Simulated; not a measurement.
# TaHO2: further runs on a relaxed guess, part 2 of 2

The task, for TaHO2: see whether it has a gap, which orbitals make up the states near it and how charge is shared, tighten the relaxation, compute its phonons and locate the band edges and the effective masses.

DFT PBE, scalar-relativistic, plane waves, PAW. The steps go on from the part before.

### Step 3. A stricter relaxation, on the response runs' mesh and smearing

input.yaml

```yaml
crystal:
  lattice:
    - [2.9541931092, 0.0, 0.0]
    - [0.0, 5.0515232935, 0.0]
    - [0.0, 0.0, 5.1149837244]
  atoms:
    - { symbol: Ta, position: [0.5, 0.0003278746, 0.2498537186] }
    - { symbol: Ta, position: [0.0, 0.9996721254, 0.7498537186] }
    - { symbol: H, position: [0.0, 0.5263138882, 0.0836295753] }
    - { symbol: H, position: [0.5, 0.4736861118, 0.5836295753] }
    - { symbol: O, position: [0.0, 0.2507724295, 0.0828104288] }
    - { symbol: O, position: [0.5, 0.260505011, 0.5837100916] }
    - { symbol: O, position: [0.0, 0.739494989, 0.0837100916] }
    - { symbol: O, position: [0.5, 0.7492275705, 0.5828104288] }
basis:
  ecutwfc: 420
kpoints:
  mp_grid: { grid: [10, 6, 6] }
hamiltonian:
  xc: pbe
scf:
  occupations: { method: fixed }
output:
  forces: true
  stress: true
  eigenvalues: true
relax:
  adjacent_minimum: "off"
  f_tol: 0.001
  max_steps: 60
  cell: { stress_tol: 0.01 }
```

Command:

```bash
> dft run input.yaml --threads 1 --pin off --max-ram 2560MiB --backend cpu --events-out ev --progress --plain --runs-dir out
```

What it wrote, cut to the lines that bear on the results:

```text
Warning: RAYON_NUM_THREADS=1 ignored (pool sized by the plan → 1); use --threads N
[...]
Pseudopotentials: kind: paw
Pseudopotential: Ta, paw, valence charge 13, recommended cutoff 420 eV (normal), Ta.paw
Pseudopotential: H, paw, valence charge 1, recommended cutoff 420 eV (normal), H.paw
Pseudopotential: O, paw, valence charge 6, recommended cutoff 420 eV (normal), O.paw
Functional definition: PBE
[...]
Crystal: 8 atoms, lattice volume = 76.332 Å³
Basis set: ecut = 420 eV, 1469 PW (Γ), exchange–correlation on 40×72×72 points (8 copies of the dense FFT grid, shifted against one another)
Bands: 34, of which v1, the nominal top of the filled ones, is band 26 counted from 1 (25 counted from 0)
Symmetry: 4 space group operations
Space group: Pmn21 (ITA 31), of the structure as read, at distance tolerance 4.2e-5 Å
k-points: 96 of 360 (time reversal used)
[...]
  F+E_penalty+E_count = -22171.04690731 eV   max|allowed force component| = 5.296e-5 eV/Å   (the final SCF, on the basis selected at the relaxed cell)
  cell:  # Å, volume = 76.3401 Å³
    - [2.9539847618819084, -9.351489057322287e-21, -3.0178203694355395e-34]
    - [-1.5990581202989276e-20, 5.052167617754223, 4.013584356504885e-34]
    - [-5.2251499824957954e-34, 4.0640055419411745e-34, 5.115251213073021]
  atoms:
    - { symbol: Ta, position: [0.5, 0.0003256952967916731, 0.24986784140967272] }
    - { symbol: Ta, position: [-2.0686231068224016e-22, 0.9996743047032084, 0.7498678414096727] }
    - { symbol: H, position: [-1.2152628238013787e-20, 0.5264419166534257, 0.08363486423609702] }
    - { symbol: H, position: [0.5, 0.4735580833465743, 0.5836348642360969] }
    - { symbol: O, position: [5.3770205927903115e-21, 0.25071578236021674, 0.08279946088881554] }
    - { symbol: O, position: [0.5, 0.2604927872908998, 0.5837016477654144] }
    - { symbol: O, position: [-1.1602904542630152e-21, 0.7395072127091001, 0.08370164776541462] }
    - { symbol: O, position: [0.5, 0.7492842176397834, 0.5827994608888154] }
```

Wall time 6.2 min (1 thread of Arm Neoverse N1, shared host); peak memory 0.45 GiB.

The steps of the relaxation:

```
step  E - E(step 1) (eV/cell)  largest force component (eV/Å)  pressure (GPa)  volume (Å³)
   1                   0.0000                          0.0018            0.00        76.33
   2                   0.0000                          0.0034            0.02        76.32
   3                   0.0000                          0.0024            0.00        76.33
   4                   0.0000                          0.0050            0.02        76.33
   5                   0.0000                          0.0019            0.01        76.33
   6                   0.0000                          0.0002            0.00        76.34
   7                   0.0000                          0.0002            0.00        76.34
   8                   0.0000                          0.0001            0.00        76.34
   9                   0.0000                          0.0001            0.00        76.34
```

Step 1 is the start. Steps 7, 9 each repeat the geometry before them on a plane-wave basis chosen anew, so the energy can jump there without any move. Step 2 was tried and not accepted.

|  | before | after | change |
| --- | --- | --- | --- |
| a (Å) | 2.954 | 2.954 | 0.0 % |
| b (Å) | 5.052 | 5.052 | 0.0 % |
| c (Å) | 5.115 | 5.115 | 0.0 % |
| volume (Å³/atom) | 9.54 | 9.54 | 0.0 % |
| shortest distance (Å) | 1.077 | 1.076 | 0.0 % |
| space group (0.01 Å) | Pmn2_1 | Pmn2_1 | same |

The run keeps the 4 symmetry operations of the start, so it could not have lowered the symmetry.

### Step 4. Linear response at Γ

input.yaml

```yaml
crystal:
  lattice:
    - [2.9539847619, 0.0, 0.0]
    - [0.0, 5.0521676178, 0.0]
    - [0.0, 0.0, 5.1152512131]
  atoms:
    - { symbol: Ta, position: [0.5, 0.0003256953, 0.2498678414] }
    - { symbol: Ta, position: [0.0, 0.9996743047, 0.7498678414] }
    - { symbol: H, position: [0.0, 0.5264419167, 0.0836348642] }
    - { symbol: H, position: [0.5, 0.4735580833, 0.5836348642] }
    - { symbol: O, position: [0.0, 0.2507157824, 0.0827994609] }
    - { symbol: O, position: [0.5, 0.2604927873, 0.5837016478] }
    - { symbol: O, position: [0.0, 0.7395072127, 0.0837016478] }
    - { symbol: O, position: [0.5, 0.7492842176, 0.5827994609] }
basis:
  ecutwfc: 420
kpoints:
  mp_grid: { grid: [10, 6, 6] }
hamiltonian:
  xc: pbe
scf:
  occupations: { method: fixed }
output:
  eigenvalues: true
phonons:
  method: dfpt
  dielectric: true
  rigid_motions: translations
  eigenvectors: true
```

Command:

```bash
> dft run input.yaml --threads 1 --pin off --max-ram 2560MiB --backend cpu --events-out ev --progress --plain --runs-dir out
```

What it wrote:

```text
Warning: RAYON_NUM_THREADS=1 ignored (pool sized by the plan → 1); use --threads N
[... 10 set-up lines as earlier in the session ...]
Crystal: 8 atoms, lattice volume = 76.340 Å³
Basis set: ecut = 420 eV, 1469 PW (Γ), exchange–correlation on 40×72×72 points (8 copies of the dense FFT grid, shifted against one another)
Bands: 34, of which v1, the nominal top of the filled ones, is band 26 counted from 1 (25 counted from 0)
[... 1 set-up line as earlier in the session ...]
k-points: 184 of 360 (irreducible under 1 space group operation, time reversal used)
[... 10 set-up lines as earlier in the session ...]
SCF iter   1: F=—  HF=-22171.043397 eV  |F-HF|=—  |Δ(HF+E_count)|=         —  Δρ=9.73e-3  dr2=2.71e-2  ethr=1.77e-3  ⟨swp⟩=5.0  Hψ=23926  notcnv=0  defer=989
preconditioner: auto → Resta (q_TF=auto, 2.559 Å⁻¹)  ε∞=5.0  [insulator: Δε(μ)=1.326 eV  Ē_g=12.753 eV  n_scr=22 (ndim 8)  ℏωp=25.5 eV  f_vac=0.080  ε∞_Penn≈5.0]
SCF iter   2: F=—  HF=-22171.044938 eV  |F-HF|=—  |Δ(HF+E_count)|=   1.54e-3  Δρ=5.01e-3  dr2=6.96e-3  ethr=5.21e-5  ⟨swp⟩=2.0  Hψ=8175  notcnv=0  defer=1102
SCF iter   3: F=—  HF=-22171.046969 eV  |F-HF|=—  |Δ(HF+E_count)|=   2.03e-3  Δρ=1.29e-3  dr2=1.01e-3  ethr=1.34e-5  ⟨swp⟩=2.2  Hψ=8988  notcnv=0  defer=1102
SCF iter   4: F=—  HF=-22171.046863 eV  |F-HF|=—  |Δ(HF+E_count)|=   1.06e-4  Δρ=3.34e-4  dr2=4.83e-5  ethr=1.95e-6  ⟨swp⟩=2.0  Hψ=9364  notcnv=0  defer=1102
SCF iter   5: F=—  HF=-22171.046906 eV  |F-HF|=—  |Δ(HF+E_count)|=   4.34e-5  Δρ=6.46e-5  dr2=1.84e-6  ethr=9.29e-8  ⟨swp⟩=2.0  Hψ=8701  notcnv=0  defer=646
SCF iter   6: F=—  HF=-22171.046907 eV  |F-HF|=—  |Δ(HF+E_count)|=   7.25e-7  Δρ=2.31e-5  dr2=3.15e-7  ethr=3.54e-9  ⟨swp⟩=2.0  Hψ=8770  notcnv=0  defer=558
SCF iter   7: F=—  HF=-22171.046907 eV  |F-HF|=—  |Δ(HF+E_count)|=   1.61e-7  Δρ=1.88e-5  dr2=2.14e-7  ethr=6.07e-10  ⟨swp⟩=2.0  Hψ=8688  notcnv=0  defer=558
SCF iter   8: F=—  HF=-22171.046907 eV  |F-HF|=—  |Δ(HF+E_count)|=   7.93e-9  Δρ=5.90e-6  dr2=2.25e-8  ethr=4.11e-10  ⟨swp⟩=2.0  Hψ=7515  notcnv=0  defer=558
SCF iter   9: F=—  HF=-22171.046907 eV  |F-HF|=—  |Δ(HF+E_count)|=   6.04e-9  Δρ=9.79e-7  dr2=7.25e-10  ethr=4.33e-11  ⟨swp⟩=2.0  Hψ=8615  notcnv=0  defer=558
SCF iter  10: F=-22171.046907 eV  HF=-22171.046907 eV  |F-HF|=2.18e-11  |Δ(HF+E_count)|=  8.51e-10  Δρ=1.64e-7  dr2=1.70e-11  ethr=1.00e-12  ⟨swp⟩=13.3  Hψ=38868  notcnv=0
SCF 1 converged in 10 iterations: F = -22171.046907 eV  dr2 = 1.70e-11
DFPT response loops at Γ: preconditioner auto → Resta (q_TF=auto, 2.559 Å⁻¹)  ε∞=6.8 (no band partly filled); β = 1.00, the filter's whole step (`scf.mixing.beta` (0.50) is not read by the response loops at its default; to damp them type it under 1.00, their step now; it binds the ground state too); Broyden in place of MSR1
```

Run time: 12 min. Hardware: 1 thread of Arm Neoverse N1, shared host.

Time ran out before the run ended; nothing from it is used below.

### Step 5. Band edges anywhere in the zone

input.yaml

```yaml
crystal:
  lattice:
    - [2.9541931092, 0.0, 0.0]
    - [0.0, 5.0515232935, 0.0]
    - [0.0, 0.0, 5.1149837244]
  atoms:
    - { symbol: Ta, position: [0.5, 0.0003278746, 0.2498537186] }
    - { symbol: Ta, position: [0.0, 0.9996721254, 0.7498537186] }
    - { symbol: H, position: [0.0, 0.5263138882, 0.0836295753] }
    - { symbol: H, position: [0.5, 0.4736861118, 0.5836295753] }
    - { symbol: O, position: [0.0, 0.2507724295, 0.0828104288] }
    - { symbol: O, position: [0.5, 0.260505011, 0.5837100916] }
    - { symbol: O, position: [0.0, 0.739494989, 0.0837100916] }
    - { symbol: O, position: [0.5, 0.7492275705, 0.5828104288] }
basis:
  ecutwfc: 420
kpoints:
  mp_grid: { grid: [10, 6, 6] }
  band_path: { path: [VBM, CBM], npoints: 2 }
hamiltonian:
  xc: pbe
scf:
  occupations: { method: gaussian, width: 0.02 }
output:
  forces: false
  stress: false
  eigenvalues: true
checkpoint:
  read: start.run
  write: ck
  compress: false
  write_wavefunctions: false
  write_every: 100000
```

Command:

```bash
> dft run input.yaml --threads 1 --pin off --max-ram 2560MiB --backend cpu --events-out ev --progress --plain --runs-dir out
```

What it wrote, cut to the lines that bear on the results:

```text
Warning: checkpoint.read: basis.xc_grid differs: saved 2, current 1 (points along each axis for each point of the dense box; where the key is left out runs that use forces, runs that use the stress, dielectric runs by a finite field, finite-displacement phonons, runs of [...]
Warning: RAYON_NUM_THREADS=1 ignored (pool sized by the plan → 1); use --threads N
[...]
[... 5 set-up lines as earlier in the session ...]
[...]
Crystal: 8 atoms, lattice volume = 76.332 Å³
Basis set: ecut = 420 eV, 1469 PW (Γ)
Bands: 34, of which v1, the nominal top of the filled ones, is band 26 counted from 1 (25 counted from 0)
[... 2 set-up lines as earlier in the session ...]
k-points: 96 of 360 (time reversal used)
[...]
SCF iter   1: F=—  HF=-22171.046924 eV  |F-HF|=—  |Δ(HF+E_count)|=         —  Δρ=1.15e-5  dr2=6.61e-8  ethr=3.44e-8  ⟨swp⟩=4.0  Hψ=23714  notcnv=0
[...]
SCF iter   2: F=-22171.046924 eV  HF=-22171.046924 eV  |F-HF|=2.48e-8  |Δ(HF+E_count)|=  4.73e-10  Δρ=6.45e-6  dr2=2.28e-8  ethr=1.27e-10  ⟨swp⟩=5.2  Hψ=9306  notcnv=0
[...]
NSCF: frozen V_eff on 64 k-points
NSCF: frozen V_eff on 64 k-points
NSCF: frozen V_eff on 64 k-points
NSCF: frozen V_eff on 46 k-points
NSCF: frozen V_eff on 7 k-points
NSCF: frozen V_eff on 35 k-points
NSCF: frozen V_eff on 25 k-points
NSCF: frozen V_eff on 35 k-points
NSCF: frozen V_eff on 15 k-points
NSCF: frozen V_eff on 28 k-points
NSCF: frozen V_eff on 5 k-points
NSCF: frozen V_eff on 3 k-points
SCF converged after 2 iterations
Free energy (F): -22171.046924 eV
[...]
E sigma→0 (E₀):  -22171.046924 eV
Fermi energy:    13.783889 eV
[...]
--- Band table (eV; the first three rows and the last of 96) ---
[...]
```

Wall time 1.7 min (1 thread of Arm Neoverse N1, shared host); peak memory 0.41 GiB.

start.run is the saved state of the run that this one goes on from.

### Step 6. Levels beside the edges

input.yaml: that of step 5 with these lines changed.

```diff
@@ -18,3 +18,2 @@
   mp_grid: { grid: [10, 6, 6] }
-  band_path: { path: [VBM, CBM], npoints: 2 }
 hamiltonian:
@@ -27,2 +26,35 @@
   eigenvalues: true
+  eigenstates:
+    kpoints:
+      - [0.0, 0.5, 0.0]
+      - [0.009403489, 0.5, 0.0]
+      - [-0.009403489, 0.5, 0.0]
+      - [0.0, 0.516079498, 0.0]
+      - [0.0, 0.483920502, 0.0]
+      - [0.0, 0.5, 0.016281499]
+      - [0.0, 0.5, -0.016281499]
+      - [0.006649271, 0.511369922, 0.0]
+      - [-0.006649271, 0.488630078, 0.0]
+      - [0.006649271, 0.5, 0.011512758]
+      - [-0.006649271, 0.5, -0.011512758]
+      - [0.0, 0.511369922, 0.011512758]
+      - [0.0, 0.488630078, -0.011512758]
+      - [0.005429107, 0.509283503, 0.009400128]
+      - [-0.005429107, 0.490716497, -0.009400128]
+      - [0.239583, 0.0, 0.0]
+      - [0.248986489, 0.0, 0.0]
+      - [0.230179511, 0.0, 0.0]
+      - [0.239583, 0.016079498, 0.0]
+      - [0.239583, -0.016079498, 0.0]
+      - [0.239583, 0.0, 0.016281499]
+      - [0.239583, 0.0, -0.016281499]
+      - [0.246232271, 0.011369922, 0.0]
+      - [0.232933729, -0.011369922, 0.0]
+      - [0.246232271, 0.0, 0.011512758]
+      - [0.232933729, 0.0, -0.011512758]
+      - [0.239583, 0.011369922, 0.011512758]
+      - [0.239583, -0.011369922, -0.011512758]
+      - [0.245012107, 0.009283503, 0.009400128]
+      - [0.234153893, -0.009283503, -0.009400128]
+    e_range: [-2.784497, 2.784497]
 checkpoint:
```

Command:

```bash
> dft run input.yaml --threads 1 --pin off --max-ram 2560MiB --backend cpu --events-out ev --progress --plain --runs-dir out
```

What it wrote, cut to the lines that bear on the results:

```text
[...]
NSCF: frozen V_eff on 30 k-points
SCF converged after 2 iterations
Free energy (F): -22171.046924 eV
[...]
E sigma→0 (E₀):  -22171.046924 eV
Fermi energy:    13.783889 eV
[...]
--- Band table (eV; the first three rows and the last of 96) ---
[...]
```

Run time: 40 s. Hardware: 1 thread of Arm Neoverse N1, shared host; peak memory 0.41 GiB.

The search puts the valence top at k = (0.000, 0.500, 0.000) and the conduction bottom at (0.240, 0.000, 0.000), 1.28 eV apart.

Curvature masses (electron masses; step 0.02 1/Å; n/a where the band is flat or the point is no extremum):

| carrier | band | x | y | z | [110] | [101] | [011] | [111] |
| --- | --- | --- | --- | --- | --- | --- | --- | --- |
| hole | 26 | 0.57 | 0.57 | 0.57 | 0.57 | 0.57 | 0.57 | 0.57 |
| electron | 27 | 1.49 | 0.53 | 0.69 | 0.78 | 0.94 | 0.60 | 0.75 |

Spin-orbit coupling is left out. With atoms this heavy it can split or remix the bands at the edges, so these masses can change.

### Step 7. Outcome

What follows sums up all 2 parts.

| quantity | value |
| --- | --- |
| gap | 1.29 eV, indirect on the path |
| Bader charges | Ta +1.84, H +0.65, O -1.26 to -1.23 e |
| gap over the zone | 1.28 eV, indirect |
| valence top, conduction bottom (fractional k) | (0.000, 0.500, 0.000), (0.240, 0.000, 0.000) |
| hole masses | 0.57 to 0.57 m0 along the directions sampled |
| electron masses | 0.53 to 1.49 m0 along the directions sampled |

It has a gap of 1.29 eV, with the valence top at Y and the conduction bottom between Γ and X on the path. Of the projected weight, the top eV of the valence band is Ta 5d (75 %), and the lowest eV of the conduction band Ta 5d (71 %). Bader charges of up to 1.8 e point to polar bonding. The curvatures give 0.53 to 1.49 m0 for electrons and 0.57 m0 for holes. These cover the sampled directions only. These runs have no spin-orbit coupling; with Ta it would split and shift bands.
